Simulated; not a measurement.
# Li2MnO3 (C2/m): energies of magnetic orders, part 2 of 2

Which of a few magnetic orders of Li2MnO3 (C2/m) is lowest at one geometry?

DFT PBE, scalar-relativistic, plane waves, PAW. Earlier steps stand in the parts before.

## Step 5: Seeking zero pressure in the chosen order

The input, input.yaml:

```yaml
crystal:
  lattice:
    - [2.4795846653, -4.2877680999, -0.000991232]
    - [2.4795846653, 4.2877680999, -0.000991232]
    - [-1.6790142839, 0.0, 4.7649627776]
  atoms:
    - { symbol: Li, position: [0.5, 0.5, 0.0] }
    - { symbol: Li, position: [0.0, 0.0, 0.5] }
    - { symbol: Li, position: [0.3379432467, 0.6620567533, 0.5] }
    - { symbol: Li, position: [0.6620567533, 0.3379432467, 0.5] }
    - { symbol: Mn, position: [0.8328521271, 0.1671478729, 0.0], spin: 2.62 }
    - { symbol: Mn, position: [0.1671478729, 0.8328521271, 0.0], spin: -2.62 }
    - { symbol: O, position: [0.2181498548, 0.2181498548, 0.2268570503] }
    - { symbol: O, position: [0.7818501452, 0.7818501452, 0.7731429497] }
    - { symbol: O, position: [0.9329913355, 0.5751392082, 0.222963828] }
    - { symbol: O, position: [0.4248607918, 0.0670086645, 0.777036172] }
    - { symbol: O, position: [0.0670086645, 0.4248607918, 0.777036172] }
    - { symbol: O, position: [0.5751392082, 0.9329913355, 0.222963828] }
basis:
  ecutwfc: 420
  ecutrho_ratio: 4
kpoints:
  mp_grid: { grid: [6, 6, 4] }
hamiltonian:
  xc: pbe
scf:
  occupations: { method: gaussian, width: 0.05 }
  lower_state_search: "off"
output:
  forces: true
  stress: true
  eigenvalues: true
  populations: true
magnetization:
  spin_polarized: true
relax:
  f_tol: 0.01
  max_steps: 30
  cell: { stress_tol: 0.05 }
checkpoint:
  read: start.run
  write: ck
  compress: false
  write_wavefunctions: false
  write_every: 100000
```

start.run is the folder with the converged state of an earlier run on this cell.

Started as:

```sh
dft run input.yaml --threads 4 --pin off --max-ram 10240MiB --backend cpu --events-out ev --progress --plain --runs-dir out
```

Standard output:

```text
Warning: checkpoint.read: spin seed differs: saved a2f469e5aff8…, current 1fe10830030e…; the loaded state replaces the seed-built initial guess (but the starting_ns of a DFT+U solve that opens without the state's occupation matrices), so the run may converge into the producing seed's basin, or, where the symmetry group that follows from this deck's starting moments and starting_ns does not hold the saved magnetisation, lose that magnetisation at its first build. Where atoms have moved since the state was saved, this difference can also decide whether moments are moved with them. A self-consistent run of this deck without the state starts from its starting moments and, under a DFT+U term, its starting_ns
Warning: RAYON_NUM_THREADS=4 ignored (pool sized by the plan → 4); use --threads N
Engine: dft, x86_64-unknown-linux-gnu
Pseudopotentials: kind: paw
Pseudopotential: Li, paw, valence charge 3, recommended cutoff 420 eV (normal), Li.paw
Pseudopotential: Mn, paw, valence charge 15, recommended cutoff 420 eV (normal), Mn.paw
Pseudopotential: O, paw, valence charge 6, recommended cutoff 420 eV (normal), O.paw
Functional definition: PBE
  parameter kappa = 0.804
  parameter beta = 0.06672455060314922
  exchange = pbe_x(kappa = kappa, mu = beta*pi^2/3)
  correlation = pbe_c(beta = beta)
Crystal: 12 atoms, lattice volume = 101.307 Å³
Basis set: ecut = 420 eV, 1991 PW (Γ), exchange–correlation on 72×72×72 points (8 copies of the dense FFT grid, shifted against one another)
Bands: 54, of which v1, the nominal top of the filled ones, is band 39 counted from 1 (38 counted from 0)
Symmetry: 2 space group operations
Space group: C2 (ITA 5), of the structure as read, at distance tolerance 4.7e-5 Å
Magnetic group: BNS 12.61 (UNI 68), of the structure as read, at distance tolerance 4.7e-5 Å
k-points: 47 of 144 (time reversal used)
Non-local potential: Li, projectors of the file, l = 0: 3, l = 1: 2, l = 2: 1
Non-local potential: Mn, projectors of the file, l = 0: 3, l = 1: 2, l = 2: 3, l = 3: 1
Non-local potential: O, projectors of the file, l = 0: 2, l = 1: 2, l = 2: 1
PAW form: soft (Blöchl's): semilocal exchange-correlation on the pseudo side does not see the compensation charge
PAW one-centre angular grid: Li, 110 points (default); XC on 64 Gauss nodes
PAW one-centre angular grid: Mn, 590 points (default); XC on 64 Gauss nodes
PAW one-centre angular grid: O, 110 points (default); XC on 64 Gauss nodes
Initial density: read from a saved state, or passed on in memory by an earlier SCF of this step, an earlier step, the calling program or the single point that the run made first
Stability of the state it starts from, as read at its close in the collinear treatment: not read negative (Ritz values of 1 − χ₀K, real part plus size of imaginary part, from 0.86 to 0.96, by its mixing steps under the symmetry group of the SCF that read it); its run was given moments
Starting moments: Σ|m| = 5.24 μB on 2 of 12 sites; this step starts from the density that it was given
Initial wavefunctions: pseudopotential atomic-orbital guess
Functional: x = pbe(κ = 0.804, μ = 0.2195149727645171), c = pbe(β = 0.06672455060314922)
iter 1 solved again at ethr=9.11e-8 eV; its pass at ethr=3.10e-3 eV (dr2=7.11e-5 eV) is discarded
SCF iter   1: F=—  HF=-12030.263565 eV  |F-HF|=—  |Δ(HF+E_count)|=         —  Δρ=3.62e-6 (↑3.62e-6 ↓3.33e-6)  dr2=3.74e-8  dr2_m=2.80e-10  M=0.000 μB ∫|m|=5.976 μB  β_m=0.30  ethr=9.11e-8  ⟨swp⟩=3.0  Hψ=32267  notcnv=0
preconditioner: auto → Resta (q_TF=auto, 2.612 Å⁻¹)  ε∞=5.2  [insulator: Δε(μ)=1.961 eV  Ē_g=13.239 eV  σ=0.050 eV  W_gap=1.00  n_scr=26 (ndim 8)  ℏωp=27.1 eV  f_vac=0.001  D(μ)=0.00/eV (n_scr^D=0)  ε∞_Penn≈5.2]
spin=Collinear: Resta preconditioning applied to the charge; magnetization (m = ρ↑ − ρ↓) channel mixes plain (no charge-response kernel on spin).
SCF iter   2: F=-12030.263565 eV  HF=-12030.263565 eV  |F-HF|=6.13e-9  |Δ(HF+E_count)|=   3.69e-9  Δρ=1.61e-6 (↑1.52e-6 ↓1.61e-6)  dr2=5.05e-9  dr2_m=5.91e-11  M=0.000 μB ∫|m|=5.976 μB  ethr=4.80e-11  ⟨swp⟩=7.9  Hψ=17036  notcnv=0
SCF 1 converged in 2 iterations: F = -12030.263565 eV  dr2 = 5.05e-9
relax step   1: F+E_penalty+E_count = -12030.26356533 eV  Δ(F+E_penalty+E_count) = +0.000e0 eV  max|allowed force component| = 5.987e-2 eV/Å  Δτ_max = 0.0000 Å  P = -0.363 GPa  Ω = 101.307 Å³  (2 SCF iters, dr2 threshold 1.00e-7 eV, accepted)
[... 12 lines left out ...]
relax step   2: F+E_penalty+E_count = -12030.26463385 eV  Δ(F+E_penalty+E_count) = -1.069e-3 eV  max|allowed force component| = 2.898e-2 eV/Å  Δτ_max = 0.0029 Å  P = -0.165 GPa  Ω = 101.285 Å³  energy of the carried Pulay correction = +9.946e-5 eV  (5 SCF iters, dr2 threshold 5.84e-7 eV, accepted)
[... 11 lines left out ...]
relax step   3: F+E_penalty+E_count = -12030.26505572 eV  Δ(F+E_penalty+E_count) = -4.219e-4 eV  max|allowed force component| = 4.796e-3 eV/Å  Δτ_max = 0.0030 Å  P = +0.023 GPa  Ω = 101.265 Å³  energy of the carried Pulay correction = +1.885e-4 eV  (6 SCF iters, dr2 threshold 1.22e-7 eV, accepted)
[... 12 lines left out ...]
relax step   4: F+E_penalty+E_count = -12030.26480068 eV  Δ(F+E_penalty+E_count) = +2.550e-4 eV  max|allowed force component| = 4.786e-3 eV/Å  Δτ_max = 0.0000 Å  P = +0.020 GPa  Ω = 101.265 Å³  stress off target by 4.06e-2 GPa  SCF on the basis re-selected at this cell (its energy is not comparable with the rows above)  (7 SCF iters)
basis re-selected at this cell: Δ(F+E_penalty+E_count) = +2.550e-4 eV, ΔP = -0.003 GPa vs the last step (what re-selecting the basis moved, of the pressure what is left beyond the Pulay correction that the steps carried, after the strain that the cell walked since its last selection, with what the two solves' SCF thresholds leave and, on support functions, any second-order correction that the steps lacked; it is no measure of the basis error at this ecutwfc). This SCF's stress stands 4.06e-2 GPa from its target on what of the cell is left free (relax.cell.stress_tol is 5.00e-2 GPa) and its largest allowed force component is 4.79e-3 eV/Å (relax.f_tol is 1.00e-2 eV/Å): within both
SCF converged after 7 iterations
Magnetization: 0.0000 μB (39.0000 up, 39.0000 down)
Absolute magnetization: 5.9921 μB (∫|ρ↑−ρ↓|, with the PAW one-centre terms)
Spin contamination: 2.9659 ħ² per cell (⟨S²⟩ above its minimum at these occupations)
Per-site moments (μB) at R_I (Å): [(5.299607809554026e-9, 0.8536266348484455), (4.454681997679741e-9, 0.830162337614849), (0.0001524917382465531, 0.8411907932203831), (-0.00015248451268545367, 0.841190881624054), (2.379576942996938, 0.7876572467383011), (-2.3795774589423657, 0.7876574322343207), (2.806772293574392e-8, 0.7941254076524658), (2.8067723182667338e-8, 0.7941254076524662), (-0.000130933172141247, 0.7876572467383011), (-0.00013093317214123143, 0.7876572467383013), (0.00013103381144710573, 0.7876574322343207), (0.00013103381144758612, 0.7876574322343207)]
Free energy (F): -12030.264801 eV
Harris-Foulkes:  -12030.264801 eV  (|F-HF|=1.82e-12)
Internal energy: -12030.264801 eV  (E = F + TS)
E sigma→0 (E₀):  -12030.264801 eV
Fermi energy:    8.613465 eV
--- Per-component energies (eV) ---
  E_band       = -970.620227
  E_kinetic    = 1745.414255
  E_local      = -7646.505111  (includes V_loc(G=0)·N_el)
  E_nonlocal   = 630.013616
  E_hartree    = 3030.099855
  E_xc         = -717.421879
  E_vxc        = -917.185059  (∫ρ·V_xc dr)
  E_paw        = -3622.320150  (= ΣΔE_a)
  E_vpaw       = -842.572301  (= ΣTr[D̂ρ^β])
  E_aug_tail   = 0.014623  (compensation charges beyond the density's cutoff)
  E_ewald      = -5449.560010
  E_smearing   = -0.000000  (= −TS)
  E_closure    = 0.000000  (closes the sum)
  Σ components = -12030.264801   (vs F -12030.264801, Δ=0.00e0)
--- Forces (eV/Å), atoms counted from 1 ---
  atom   1  Li     0.00000000     0.00000060     0.00000000
  atom   2  Li     0.00000000     0.00000137     0.00000000
  atom   3  Li     0.00000000     0.00226712    -0.00000000
  atom   4  Li     0.00000000    -0.00226912     0.00000000
  atom   5  Mn     0.00000000     0.00400490     0.00000000
  atom   6  Mn     0.00000000    -0.00400742    -0.00000000
  atom   7  O      0.00117823    -0.00000380     0.00478618
  atom   8  O     -0.00117823    -0.00000380    -0.00478618
  atom   9  O      0.00204866     0.00090764    -0.00311241
  atom  10  O     -0.00204866     0.00090764     0.00311241
  atom  11  O     -0.00204036    -0.00090257     0.00311590
  atom  12  O      0.00204036    -0.00090257    -0.00311590
  max |Σ_I F_I| component: 9.87e-9 eV/Å
--- Stress (GPa, compression-positive) ---
        0.017951      -0.000000      -0.002039
       -0.000000       0.000652       0.000000
       -0.002041       0.000000       0.040395
  P = ⅓ Tr σ = 0.0197 GPa (0.197 kbar)
--- Band table (eV; the first three rows and the last of 94) ---
  k-point 0 ↑: bands = ["-73.3329", "-70.2852", "-42.0353", "-42.0328", "-42.0304", "-39.0784", "-39.0779", "-39.0389", "-35.7954", "-35.7661", "-35.7387", "-35.4178", "-10.7311", "-9.2963", "-9.2115", "-9.1960", "-9.1922", "-9.1877", "2.1481", "2.6555", "2.7002", "2.7271", "3.3097", "3.3216", "3.4241", "3.4391", "4.2286", "4.4118", "4.5083", "4.7026", "5.5949", "6.1398", "6.2403", "6.7454", "6.7913", "6.8163", "6.8472", "7.3111", "7.3142", "9.7418", "9.7746", "9.7864", "10.5289", "10.5533", "11.6158", "11.6168", "14.8237", "16.2054", "18.4276", "18.7832", "18.8463", "18.9757", "20.7983", "21.0536"]
[... 3 lines left out ...]
--- Relaxed structure (3 steps of the walk, 3 accepted, 1 SCFs on fresh bases) ---
  F+E_penalty+E_count = -12030.26480068 eV   max|allowed force component| = 4.786e-3 eV/Å   (the final SCF, on the basis selected at the relaxed cell)
  cell:  # Å, volume = 101.2649 Å³
    - [2.4790212692909686, -4.285480080715565, -0.0012816307619186152]
    - [2.4790212692909686, 4.285480080715565, -0.0012816307619186148]
    - [-1.6791901010338413, 4.1125212590080226e-19, 4.766814892520962]
  atoms:
    - { symbol: Li, position: [0.5000000116185408, 0.4999999883814592, 0.0] }
    - { symbol: Li, position: [3.2418746520601616e-8, -3.241874657611277e-8, 0.5] }
    - { symbol: Li, position: [0.3381793296492037, 0.6618206703507963, 0.4999999999999999] }
    - { symbol: Li, position: [0.6618206034843656, 0.33817939651563445, 0.4999999999999999] }
    - { symbol: Mn, position: [0.832954331295026, 0.167045668704974, -5.421010862427522e-20] }
    - { symbol: Mn, position: [0.1670456732635356, 0.8329543267364644, 5.421010862427522e-20] }
    - { symbol: O, position: [0.21732986695193304, 0.21732989908047304, 0.22721993459384388] }
    - { symbol: O, position: [0.7826701009195269, 0.782670133048067, 0.772780065406156] }
    - { symbol: O, position: [0.9341656260063055, 0.5751956350858697, 0.22275865729459846] }
    - { symbol: O, position: [0.4248043649141302, 0.06583437399369443, 0.7772413427054015] }
    - { symbol: O, position: [0.06583430009186114, 0.4248042406131752, 0.7772412895456549] }
    - { symbol: O, position: [0.5751957593868249, 0.9341656999081389, 0.22275871045434498] }
--- Löwdin populations: 12 sites ---
  site symbol       q [e]    m [muB]
     0     Li      2.2715     0.0000
     1     Li      2.2627     0.0000
     2     Li      2.2616     0.0002
     3     Li      2.2616    -0.0002
     4     Mn     13.6805     2.6570
     5     Mn     13.6805    -2.6570
     6      O      6.8712     0.0000
     7      O      6.8712     0.0000
     8      O      6.8475     0.0002
     9      O      6.8475     0.0002
    10      O      6.8475    -0.0002
    11      O      6.8475    -0.0002
  spilling = 0.005760 (of n_electrons = 78.000000)
```

Run time: 28 s. Hardware: 4 threads of Intel Xeon 6975P-C (Granite Rapids), shared host; peak memory 0.75 GiB.

How the relaxation went:

| step | energy from step 1 (meV/atom) | largest force component (eV/Å) | pressure (GPa) | volume (Å³/atom) |
| --- | --- | --- | --- | --- |
| 1 | 0.0 | 0.060 | -0.36 | 8.442 |
| 2 | -0.1 | 0.029 | -0.17 | 8.440 |
| 3 | -0.1 | 0.005 | 0.02 | 8.439 |
| 4 | -0.1 | 0.005 | 0.02 | 8.439 |

Step 1 is the start. Step 4 repeats the geometry before it on a plane-wave basis chosen anew for the final cell, which leaves the energy as it was. The run keeps the 2 symmetry operations that it found, so it can't reach a distortion that breaks them.

Result: volume 8.439 Å³/atom, pressure 0.02 GPa, mesh gap 1.96 eV, moments in the atoms' spheres Mn 2.38, -2.38 μB.

## Step 6: Summary of results

This closing draws on all 2 parts.

```
                  quantity                                    value
              orders tried                                        3
                    lowest  antiferromagnetic, in the cell as typed
      largest moment there                                  2.38 μB
             next above it              ferromagnetic, 2.8 meV/atom
volume in the chosen order                 8.44 Å³/atom at 0.02 GPa
```

Of the orders that kept their pattern, the lowest is: antiferromagnetic, in the cell as typed. The next lies 2.8 meV/atom higher, too close to settle here. Under stress at this geometry, and so lower once relaxed: no spin polarisation (-4.6 GPa). Only these orders were tried, at zero temperature; the one found in experiment may not be among them.
